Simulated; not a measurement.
**In2Ni3S2: relaxing cell and atoms and single point**

The task, for In2Ni3S2: 2 runs in a chain (relaxing cell and atoms and single point).

Program: an electronic-structure code. Level of theory: DFT PBEsol, scalar-relativistic, plane waves, PAW. These are calculated values, not measurements.

**What was measured.**

From “Quantum Linear Magnetoresistance and Fermi Liquid Behavior in Kagome Metal Ni3In2S2”, 2024, arxiv:2402.10096, for a bulk crystal of In2Ni3S2 at 300 K: lattice constant a 5.37 Å; lattice constant c 13.53 Å.

The runs below are set against these values where they give the same quantity.

### Step 1. The structure to begin with

It takes space group R-3m (No. 166, trigonal). Conventional cell: a = 5.378 Å, b = 5.378 Å, c = 13.482 Å, α = 90.00°, β = 90.00°, γ = 120.00°. In (site symmetry -3m) has 6 Ni at 2.69 Å and 2 S at 3.01 Å as nearest neighbours. Around In (site symmetry -3m) lie 6 Ni at 2.73 Å. Around Ni (site symmetry 2/m) lie 2 S at 2.15 Å. S (site symmetry 3m) is surrounded by 3 Ni at 2.15 Å and 1 In at 3.01 Å.

Coordinates:

```cif
data_structure
_symmetry_space_group_name_H-M 'P 1'
_symmetry_Int_Tables_number 1
_cell_length_a 5.4623
_cell_length_b 5.4623
_cell_length_c 5.4623
_cell_angle_alpha 58.978
_cell_angle_beta 58.978
_cell_angle_gamma 58.978
_cell_volume 112.55
loop_
_atom_site_label
_atom_site_type_symbol
_atom_site_fract_x
_atom_site_fract_y
_atom_site_fract_z
_atom_site_occupancy
In1 In 0.50000 0.50000 0.50000 1
In2 In 0.00000 0.00000 0.00000 1
Ni1 Ni 0.50000 0.00000 0.00000 1
Ni2 Ni 0.00000 0.50000 0.00000 1
Ni3 Ni 0.00000 0.00000 0.50000 1
S1 S 0.72308 0.72308 0.72308 1
S2 S 0.27692 0.27692 0.27692 1
```

The structure rests on an entry of the Materials Project (structure only); cell or positions may have been set otherwise for this series.

### Step 2. Relaxing cell and atoms: In2Ni3S2, no spin

input.yaml reads:

```yaml
crystal:
  lattice:
    - [2.6888421947, 1.5524037649, 4.4940345138]
    - [-2.6888421947, 1.5524037649, 4.4940345138]
    - [0.0, -3.1048075299, 4.4940345138]
  atoms:
    - { symbol: In, position: [0.5, 0.5, 0.5] }
    - { symbol: In, position: [0.0, 0.0, 0.0] }
    - { symbol: Ni, position: [0.5, 0.0, 0.0] }
    - { symbol: Ni, position: [0.0, 0.5, 0.0] }
    - { symbol: Ni, position: [0.0, 0.0, 0.5] }
    - { symbol: S, position: [0.72308081, 0.72308081, 0.72308081] }
    - { symbol: S, position: [0.27691919, 0.27691919, 0.27691919] }
scf:
  occupations: { method: gaussian, width: 0.1 }
output:
  forces: true
  stress: true
  eigenvalues: true
  write_density: true
  write_potential: true
  elf: true
  volumetric_format: npy
kpoints:
  mp_grid: { grid: [12, 12, 12] }
hamiltonian:
  xc: pbesol
relax:
  f_tol: 0.003
  max_steps: 60
  cell: { stress_tol: 0.02 }
```

The run is started by

```bash
$ dft run input.yaml --threads 8 --pin off --max-ram 24576MiB --backend cpu --events-out ev --progress --plain --runs-dir out
```

Standard output:

```text
Warning: RAYON_NUM_THREADS=8 ignored (pool sized by the plan → 8); use --threads N
Engine: dft, x86_64-unknown-linux-gnu
Pseudopotentials: kind: paw
Pseudopotential: In, paw, valence charge 13, recommended cutoff 420 eV (normal), In.paw
Pseudopotential: Ni, paw, valence charge 18, recommended cutoff 420 eV (normal), Ni.paw
Pseudopotential: S, paw, valence charge 6, recommended cutoff 420 eV (normal), S.paw
Functional definition: PBEsol
  exchange = pbesol_x
  correlation = pbesol_c
Crystal: 7 atoms, lattice volume = 112.553 Å³
Basis set: ecut = 420 eV, 2163 PW (Γ), exchange–correlation on 80×80×80 points (8 copies of the dense FFT grid, shifted against one another)
Bands: 56, of which v1, the nominal top of the filled ones, is band 46 counted from 1 (45 counted from 0)
Symmetry: 12 space group operations
Space group: R-3m (ITA 166), of the structure as read, at distance tolerance 4.8e-5 Å
k-points: 189 of 1728
Non-local potential: In, projectors of the file, l = 0: 2, l = 1: 2, l = 2: 2, l = 3: 2
Non-local potential: Ni, projectors of the file, l = 0: 3, l = 1: 2, l = 2: 3, l = 3: 1
Non-local potential: S, projectors of the file, l = 0: 2, l = 1: 2, l = 2: 2
PAW form: soft (Blöchl's): semilocal exchange-correlation on the pseudo side does not see the compensation charge
PAW frozen core: In, regenerated for the run's functional, and the local potential with it (the file was generated under x = pbe(κ = 0.804, μ = 0.2195149727645171), c = pbe(β = 0.06672455060314922))
PAW frozen core: Ni, regenerated for the run's functional, and the local potential with it (the file was generated under x = pbe(κ = 0.804, μ = 0.2195149727645171), c = pbe(β = 0.06672455060314922))
PAW frozen core: S, regenerated for the run's functional, and the local potential with it (the file was generated under x = pbe(κ = 0.804, μ = 0.2195149727645171), c = pbe(β = 0.06672455060314922))
PAW one-centre angular grid: In, 590 points (default); XC on 64 Gauss nodes
PAW one-centre angular grid: Ni, 590 points (default); XC on 64 Gauss nodes
PAW one-centre angular grid: S, 110 points (default); XC on 64 Gauss nodes
Initial density: superposition of atomic densities (neutral atoms: chi_scale 0, normalization atom), corrected by the library's trained network
Initial wavefunctions: pseudopotential atomic-orbital guess
Functional: x = pbesol(κ = 0.804, μ = 0.12345679012345678), c = pbesol(β = 0.046)
SCF iter   1: F=—  HF=-30238.880360 eV  |F-HF|=—  |Δ(HF+E_count)|=         —  Δρ=2.10e-2  dr2=3.41e-1  ethr=1.77e-3  ⟨swp⟩=6.2  Hψ=40084  notcnv=0  defer=143
preconditioner: auto → Kerker (q_TF=auto, 2.638 Å⁻¹)  [metal: Δε(μ)=0.010 eV  Ē_g=10.826 eV  σ=0.100 eV  W_gap=0.06  n_scr=26 (ndim 8)  ℏωp=28.9 eV  f_vac=0.000  D(μ)=3.68/eV (n_scr^D=26)]
SCF iter   2: F=—  HF=-30238.832319 eV  |F-HF|=—  |Δ(HF+E_count)|=   4.80e-2  Δρ=5.64e-3  dr2=4.14e-2  ethr=3.71e-4  ⟨swp⟩=2.0  Hψ=13639  notcnv=0  defer=405
SCF iter   3: F=—  HF=-30238.824863 eV  |F-HF|=—  |Δ(HF+E_count)|=   7.46e-3  Δρ=1.61e-3  dr2=6.54e-3  ethr=4.50e-5  ⟨swp⟩=1.1  Hψ=10380  notcnv=0  defer=405
SCF iter   4: F=—  HF=-30238.823172 eV  |F-HF|=—  |Δ(HF+E_count)|=   1.69e-3  Δρ=5.64e-4  dr2=4.55e-4  ethr=7.10e-6  ⟨swp⟩=2.0  Hψ=14284  notcnv=0  defer=405
SCF iter   5: F=—  HF=-30238.823064 eV  |F-HF|=—  |Δ(HF+E_count)|=   1.08e-4  Δρ=1.01e-4  dr2=1.83e-5  ethr=4.94e-7  ⟨swp⟩=2.1  Hψ=15316  notcnv=0  defer=405
SCF iter   6: F=—  HF=-30238.823066 eV  |F-HF|=—  |Δ(HF+E_count)|=   2.48e-6  Δρ=4.85e-5  dr2=2.48e-6  ethr=1.98e-8  ⟨swp⟩=2.1  Hψ=17850  notcnv=0  defer=405
SCF iter   7: F=—  HF=-30238.823066 eV  |F-HF|=—  |Δ(HF+E_count)|=   2.58e-7  Δρ=1.15e-5  dr2=1.63e-7  ethr=2.70e-9  ⟨swp⟩=2.4  Hψ=17275  notcnv=0  defer=405
SCF iter   8: F=-30238.823066 eV  HF=-30238.823066 eV  |F-HF|=7.80e-9  |Δ(HF+E_count)|=   8.43e-9  Δρ=4.98e-6  dr2=2.61e-8  ethr=1.09e-10  ⟨swp⟩=13.5  Hψ=75117  notcnv=0
SCF 1 converged in 8 iterations: F = -30238.823066 eV  dr2 = 2.61e-8
relax step   1: F+E_penalty+E_count = -30238.82306579 eV  Δ(F+E_penalty+E_count) = +0.000e0 eV  max|allowed force component| = 2.328e-3 eV/Å  Δτ_max = 0.0000 Å  P = -2.371 GPa  Ω = 112.553 Å³  (8 SCF iters, dr2 threshold 1.00e-7 eV, accepted)
[... from here on, the SCF cycles and remarks between the steps are left out ...]
relax step   2: F+E_penalty+E_count = -30238.84335056 eV  Δ(F+E_penalty+E_count) = -2.028e-2 eV  max|allowed force component| = 1.053e-1 eV/Å  Δτ_max = 0.0362 Å  P = +0.553 GPa  Ω = 108.520 Å³  energy of the carried Pulay correction = +1.209e-3 eV  (7 SCF iters, dr2 threshold 7.00e-7 eV, accepted)
relax step   3: F+E_penalty+E_count = -30238.84795078 eV  Δ(F+E_penalty+E_count) = -4.600e-3 eV  max|allowed force component| = 2.106e-3 eV/Å  Δτ_max = 0.0149 Å  P = -0.105 GPa  Ω = 109.545 Å³  energy of the carried Pulay correction = +8.909e-4 eV  (6 SCF iters, dr2 threshold 7.00e-7 eV, accepted)
relax step   4: F+E_penalty+E_count = -30238.84817353 eV  Δ(F+E_penalty+E_count) = -2.227e-4 eV  max|allowed force component| = 9.282e-3 eV/Å  Δτ_max = 0.0005 Å  P = -0.011 GPa  Ω = 109.461 Å³  energy of the carried Pulay correction = +9.140e-4 eV  (6 SCF iters, dr2 threshold 1.02e-7 eV, accepted)
relax step   5: F+E_penalty+E_count = -30238.84800606 eV  Δ(F+E_penalty+E_count) = +1.675e-4 eV  max|allowed force component| = 5.574e-2 eV/Å  Δτ_max = 0.0033 Å  P = -0.183 GPa  Ω = 109.488 Å³  energy of the carried Pulay correction = +9.043e-4 eV  (6 SCF iters, dr2 threshold 1.06e-8 eV, rejected (line search))
relax step   6: F+E_penalty+E_count = -30238.84821579 eV  Δ(F+E_penalty+E_count) = -4.226e-5 eV  max|allowed force component| = 4.232e-4 eV/Å  Δτ_max = 0.0006 Å  P = -0.003 GPa  Ω = 109.426 Å³  energy of the carried Pulay correction = +9.235e-4 eV  (9 SCF iters, accepted)
relax step   7: F+E_penalty+E_count = -30238.84726266 eV  Δ(F+E_penalty+E_count) = +9.531e-4 eV  max|allowed force component| = 5.778e-4 eV/Å  Δτ_max = 0.0000 Å  P = +0.002 GPa  Ω = 109.426 Å³  stress off target by 1.63e-2 GPa  SCF on the basis re-selected at this cell (its energy is not comparable with the rows above)  (7 SCF iters)
basis re-selected at this cell: Δ(F+E_penalty+E_count) = +9.531e-4 eV, ΔP = +0.005 GPa vs the last step (what re-selecting the basis moved, of the pressure what is left beyond the Pulay correction that the steps carried, after the strain that the cell walked since its last selection, with what the two solves' SCF thresholds leave and, on support functions, any second-order correction that the steps lacked; it is no measure of the basis error at this ecutwfc). This SCF's stress stands 1.63e-2 GPa from its target on what of the cell is left free (relax.cell.stress_tol is 2.00e-2 GPa) and its largest allowed force component is 5.78e-4 eV/Å (relax.f_tol is 3.00e-3 eV/Å): within both
SCF converged after 7 iterations
Free energy (F): -30238.847263 eV
Harris-Foulkes:  -30238.847263 eV  (|F-HF|=3.64e-12)
Internal energy: -30238.829678 eV  (E = F + TS)
E sigma→0 (E₀):  -30238.838470 eV
Entropy (-TS):   -0.017585 eV (-2.512 meV/atom)
Fermi energy:    13.133055 eV
--- Per-component energies (eV) ---
  E_band       = -1041.456300
  E_kinetic    = 1559.984041
  E_local      = -16639.041162  (includes V_loc(G=0)·N_el)
  E_nonlocal   = 2712.814466
  E_hartree    = 7116.834106
  E_xc         = -876.370222
  E_vxc        = -707.488095  (∫ρ·V_xc dr)
  E_paw        = -14129.565233  (= ΣΔE_a)
  E_vpaw       = -2201.395716  (= ΣTr[D̂ρ^β])
  E_aug_tail   = 0.001638  (compensation charges beyond the density's cutoff)
  E_ewald      = -9984.674881
  E_core_change = 1.187570  (= ΣΔE_core)
  E_smearing   = -0.017585  (= −TS)
  E_closure    = 0.000000  (closes the sum)
  Σ components = -30238.847263   (vs F -30238.847263, Δ=0.00e0)
--- Forces (eV/Å), atoms counted from 1 ---
  atom   1  In     0.00000000     0.00000000    -0.00000000
  atom   2  In     0.00000000     0.00000000    -0.00000000
  atom   3  Ni     0.00000000     0.00000000     0.00000000
  atom   4  Ni    -0.00000000    -0.00000000    -0.00000000
  atom   5  Ni    -0.00000000     0.00000000     0.00000000
  atom   6  S      0.00000000     0.00000000    -0.00057782
  atom   7  S     -0.00000000    -0.00000000     0.00057782
  max |Σ_I F_I| component: 6.94e-18 eV/Å
--- Stress (GPa, compression-positive) ---
       -0.005233       0.000000      -0.000000
        0.000000      -0.005233      -0.000000
       -0.000000      -0.000000       0.016318
  P = ⅓ Tr σ = 0.0020 GPa (0.020 kbar)
--- Band table (eV; the first three rows and the last of 189) ---
  k-point 0: bands = ["-89.9522", "-89.9451", "-89.9451", "-50.8892", "-50.8504", "-50.8504", "-50.3642", "-50.3502", "-50.3502", "-50.3163", "-50.3163", "-50.3144", "-1.8640", "-1.4469", "-1.4469", "-1.4217", "-1.4217", "-1.4092", "-1.3130", "-1.2866", "-1.2866", "-1.2026", "-1.2026", "-0.1113", "5.9556", "7.0755", "7.2104", "7.2104", "8.3259", "8.8328", "9.3757", "9.3757", "10.2704", "10.2704", "10.7481", "10.9834", "10.9834", "11.1052", "11.3099", "11.3099", "11.4277", "11.4277", "11.5928", "11.8098", "11.8098", "12.4399", "12.8288", "12.8288", "13.6993", "13.7736", "16.9899", "16.9899", "18.1262", "18.1262", "18.5195", "22.0588"]
[... 3 lines left out ...]
--- Relaxed structure (6 steps of the walk, 5 accepted, 1 SCFs on fresh bases) ---
  F+E_penalty+E_count = -30238.84726266 eV   max|allowed force component| = 5.778e-4 eV/Å   (the final SCF, on the basis selected at the relaxed cell)
  cell:  # Å, volume = 109.4263 Å³
    - [2.660215684992707, 1.53587624181645, 4.463722780256834]
    - [-2.660215684992707, 1.53587624181645, 4.463722780256834]
    - [-3.7726178406169327e-34, -3.0717524836825625, 4.463722780239746]
  atoms:
    - { symbol: In, position: [0.4999999999999998, 0.4999999999999998, 0.5] }
    - { symbol: In, position: [1.263709528590317e-20, 1.2637095285903065e-20, 1.2637095285409243e-20] }
    - { symbol: Ni, position: [0.5, -2.7755575615628914e-17, 0.0] }
    - { symbol: Ni, position: [-2.7755575615628914e-17, 0.5, 0.0] }
    - { symbol: Ni, position: [-2.7755575615628914e-17, -2.7755575615628914e-17, 0.5] }
    - { symbol: S, position: [0.7214956341192391, 0.7214956341192391, 0.7214956341192391] }
    - { symbol: S, position: [0.27850436588076055, 0.27850436588076055, 0.2785043658807606] }
```

Wall time 4.1 min (8 threads of Intel Xeon at 2.50GHz (Skylake/Cascade Lake), shared host); peak memory 1.3 GiB.

The steps of the relaxation:

```
step  E - E(step 1) (eV/cell)  largest force component (eV/Å)  pressure (GPa)  volume (Å³)
   1                   0.0000                          0.0023           -2.37       112.55
   2                  -0.0203                          0.1053            0.55       108.52
   3                  -0.0249                          0.0021           -0.11       109.55
   4                  -0.0251                          0.0093           -0.01       109.46
   5                  -0.0249                          0.0557           -0.18       109.49
   6                  -0.0251                          0.0004            0.00       109.43
   7                  -0.0242                          0.0006            0.00       109.43
```

Step 1 is the start. Step 7 repeats the geometry before it on a plane-wave basis chosen anew for that cell, so its energy need not be comparable with the rows above. Step 5 was tried and not accepted.

Lengths and angles in the start's conventional setting:

|  | before | after | change |
| --- | --- | --- | --- |
| a (Å) | 5.378 | 5.320 | -1.1 % |
| b (Å) | 5.378 | 5.320 | -1.1 % |
| c (Å) | 13.482 | 13.391 | -0.7 % |
| volume (Å³/atom) | 16.08 | 15.63 | -2.8 % |
| shortest distance (Å) | 2.149 | 2.145 | -0.2 % |
| space group (0.01 Å) | R-3m | R-3m | same |

The run keeps the 12 symmetry operations of the start, so it could not have lowered the symmetry.

Axes a, b and c in the maps are those of this run's conventional cell (a, b, c = 5.320, 5.320, 13.391 Å).

Density in a lattice plane of the grid's cell (edges 5.32 and 13.39 Å, at 0.000 of the third edge), which holds In and Ni and S.

Values in e/Å³, 12 rows by 6 columns:
```
 0.39  0.23  0.14  0.12  0.14  0.23
 0.26  0.64  0.64  0.22  0.64  0.64
 0.79  0.66  0.14  0.10  0.14  0.66
 1.03  0.31  0.08  0.12  0.08  0.31
 0.32  0.13  0.14  0.33  0.14  0.13
13.01  0.94  0.76 60.69  0.76  0.94
 0.32  0.13  0.14  0.33  0.14  0.13
 1.03  0.31  0.08  0.12  0.08  0.31
 0.79  0.66  0.14  0.10  0.14  0.66
 0.26  0.64  0.64  0.22  0.64  0.64
 0.39  0.23  0.14  0.12  0.14  0.23
13.01  0.90  0.08  0.07  0.08  0.90
```
Columns run along the first of these edges and rows up along the second, over one cell in 6 and 12 even steps from the bottom left corner. Atoms in the plane (fractional): In at (1.00, 0.50), In at (0.00, 0.00), Ni at (0.50, 0.50), S at (1.00, 0.72), S at (0.00, 0.28).

ELF in the same plane.

Ten even steps from ' ' (0.00) to '@' (0.89):
```
..::::..........::::
----::::::::::::::--
::..::::::--::::::..
**==..::::--::::..==
::%%**::::::::::**%%
--%%##..........##%%
@@%%--  ..::..  --%%
........::--::......
::::::::::--::::::::
    ::::--%%--::::  
::::::::::--::::::::
........::--::......
@@%%--  ..::..  --%%
--%%##..........##%%
::%%**::::::::::**%%
**==..::::--::::..==
::..::::::--::::::..
----::::::::::::::--
..::::..........::::
  ..::..      ..::..
```
Columns run along the first of these edges and rows up along the second, over one cell in 10 and 20 even steps from the bottom left corner. Atoms in the plane (fractional): In at (1.00, 0.50), In at (0.00, 0.00), Ni at (0.50, 0.50), S at (1.00, 0.72), S at (0.00, 0.28).

Both are smooth fields of the valence electrons: close to the nuclei they are not physical.

The highest ELF values outside the cores: 0.92 in the shell around S, 0.9 Å from S; 0.86 beside S, off the lines to its neighbours, 0.8 Å from S.

### Step 3. Single point: mesh 15×15×15

It takes the final geometry of step 2.

input.yaml reads:

```yaml
crystal:
  lattice:
    - [2.660215685, 1.5358762418, 4.4637227803]
    - [-2.660215685, 1.5358762418, 4.4637227803]
    - [0.0, -3.0717524837, 4.4637227802]
  atoms:
    - { symbol: In, position: [0.5, 0.5, 0.5] }
    - { symbol: In, position: [0.0, 0.0, 0.0] }
    - { symbol: Ni, position: [0.5, 0.0, 0.0] }
    - { symbol: Ni, position: [0.0, 0.5, 0.0] }
    - { symbol: Ni, position: [0.0, 0.0, 0.5] }
    - { symbol: S, position: [0.7214956341, 0.7214956341, 0.7214956341] }
    - { symbol: S, position: [0.2785043659, 0.2785043659, 0.2785043659] }
scf:
  occupations: { method: gaussian, width: 0.1 }
output:
  eigenvalues: true
  dos: { method: tetrahedron, nscf_kmesh: { grid: [12, 12, 12] }, de: 0.01 }
kpoints:
  mp_grid: { grid: [15, 15, 15] }
hamiltonian:
  xc: pbesol
```

The run is started by

```bash
$ dft run input.yaml --threads 8 --pin off --max-ram 24576MiB --backend cpu --events-out ev --progress --plain --runs-dir out
```

Standard output, shortened:

```text
Warning: RAYON_NUM_THREADS=8 ignored (pool sized by the plan → 8); use --threads N
[...]
Pseudopotentials: kind: paw
Pseudopotential: In, paw, valence charge 13, recommended cutoff 420 eV (normal), In.paw
Pseudopotential: Ni, paw, valence charge 18, recommended cutoff 420 eV (normal), Ni.paw
Pseudopotential: S, paw, valence charge 6, recommended cutoff 420 eV (normal), S.paw
Functional definition: PBEsol
[...]
Crystal: 7 atoms, lattice volume = 109.426 Å³
Basis set: ecut = 420 eV, 2115 PW (Γ)
Bands: 56, of which v1, the nominal top of the filled ones, is band 46 counted from 1 (45 counted from 0)
Symmetry: 12 space group operations
Space group: R-3m (ITA 166), of the structure as read, at distance tolerance 4.8e-5 Å
k-points: 344 of 3375
[...]
SCF iter   1: F=—  HF=-30238.902868 eV  |F-HF|=—  |Δ(HF+E_count)|=         —  Δρ=2.07e-2  dr2=3.23e-1  ethr=1.77e-3  ⟨swp⟩=6.3  Hψ=73207  notcnv=0  defer=289
[...]
SCF iter   8: F=-30238.847496 eV  HF=-30238.847496 eV  |F-HF|=6.34e-9  |Δ(HF+E_count)|=   1.21e-8  Δρ=4.94e-6  dr2=2.35e-8  ethr=1.09e-10  ⟨swp⟩=8.4  Hψ=55086  notcnv=0
[...]
NSCF: frozen V_eff on 189 k-points
SCF converged after 8 iterations
Free energy (F): -30238.847496 eV
[...]
E sigma→0 (E₀):  -30238.838674 eV
Entropy (-TS):   -0.017643 eV (-2.520 meV/atom)
Fermi energy:    13.131878 eV
[...]
--- Band table (eV; the first three rows and the last of 344) ---
[...]
```

Run time: 57 s. Hardware: 8 threads of Intel Xeon at 2.50GHz (Skylake/Cascade Lake), shared host; peak memory 1.7 GiB.

States per cell in windows of 1 eV, from dos.tsv and pdos.tsv (zero at the Fermi level):

```
from  to  total
  -8  -7   2.83
  -7  -6   2.20
  -6  -5   3.10
  -5  -4   5.19
  -4  -3   4.96
  -3  -2   9.78
  -2  -1  11.97
  -1   0   3.72
   0   1   2.57
   1   2   2.34
   2   3   2.71
   3   4   2.44
   4   5   3.64
   5   6   2.52
```

A further 48 or so states lie below the table's range.

### Step 4. Summary of results

| step | k mesh | volume (Å³/atom) | pressure (GPa) | energy above the lowest (meV/atom) | gap on the mesh (eV) | time |
| --- | --- | --- | --- | --- | --- | --- |
| 2 | 12×12×12 | 15.63 | 0.0 | 0.0 | 0.00 | 4.1 min |
| 3 | 15×15×15 | 15.63 | n/a | 0.0 | 0.00 | 57 s |

```
                           quantity                                                                        value
relaxed cell, step 2 (conventional)  a = 5.320 Å, b = 5.320 Å, c = 13.391 Å, α = 90.00°, β = 90.00°, γ = 120.00°
```

**Reading.** Against the measured lattice constant a of In2Ni3S2, 5.37 Å (300 K; “Quantum Linear Magnetoresistance and Fermi Liquid Behavior in Kagome Metal Ni3In2S2”, 2024, arxiv:2402.10096), the calculated 5.320 Å is off by -0.9 %. Measured lattice constant c of In2Ni3S2: 13.53 Å (300 K; “Quantum Linear Magnetoresistance and Fermi Liquid Behavior in Kagome Metal Ni3In2S2”, 2024, arxiv:2402.10096). This calculation gives 13.391 Å (-1.0 %). 2 values of this kind are on record (13.53 to 13.56 Å); this one was drawn at random. That is the cell relaxed with PBEsol, without thermal expansion or zero-point motion. Spin polarisation is off in the runs that give these values; a magnetic solution could lie lower.
